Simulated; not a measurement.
## CdPt: convergence with smearing width

Crystal: CdPt.

```
Pt Cd
1.0
     2.98546    0.00000    0.00000
     0.00000    2.98546    0.00000
     0.00000    0.00000    3.84605
Pt Cd
1 1
Cartesian
  1.4927 1.4927 1.9230
  0.0000 0.0000 0.0000
```

The cell comes from a database or a generator and needn't be the stable form of this composition.

| Item | Value |
| --- | --- |
| Program | unnamed code |
| Task | convergence study |
| Functional | r2SCAN |
| Potentials or basis | built-in PAW |
| Cutoff | 500 eV (not typed: the program's choice for these potentials) |
| k mesh | 8 × 8 × 6 |
| Occupations | methfessel-paxton, width 0.3 eV |
| Spin | spin-orbit coupling, no magnetisation |

These are the settings of the first run; the series varies smearing width, with any setting tied to it.

Hardware: 2 threads of Arm Neoverse V2, with other jobs on the host.

| smearing width | energy less the tightest run, at zero smearing (meV/atom) | pressure (GPa) | SCF cycles | CPU time (s) | peak memory (GiB) |
| --- | --- | --- | --- | --- | --- |
| 0.3 eV | -0.88 | -1.53 | 8 | 29 | 0.6 |
| 0.2 eV | -0.84 | -1.57 | 9 | 32 | 0.61 |
| 0.15 eV | -0.69 | -1.58 | 9 | 34 | 0.61 |
| 0.1 eV | -0.42 | -1.57 | 9 | 34 | 0.61 |
| 0.05 eV | -0.16 | -1.55 | 9 | 32 | 0.61 |
| 0.025 eV | -0.04 | -1.54 | 9 | 32 | 0.61 |
| 0.01 eV | 0.00 | -1.52 | 10 | 34 | 0.61 |
| 0.005 eV | 0.00 | -1.52 | 9 | 33 | 0.61 |

Against the tightest run, the energy stays within 1 meV/atom from 0.3 eV on; the pressure stays within 0.1 GPa from 0.3 eV on. Narrower smearing needs a denser k mesh, so at a fixed mesh the narrowest width isn't the most accurate. The tightest run that finished is the yardstick and may itself not be fully converged.

Caveat, for the tightest run too: the PAW data sets come from PBE, with cores solved anew for the run's functional, which leaves a small shift of forces and pressure.
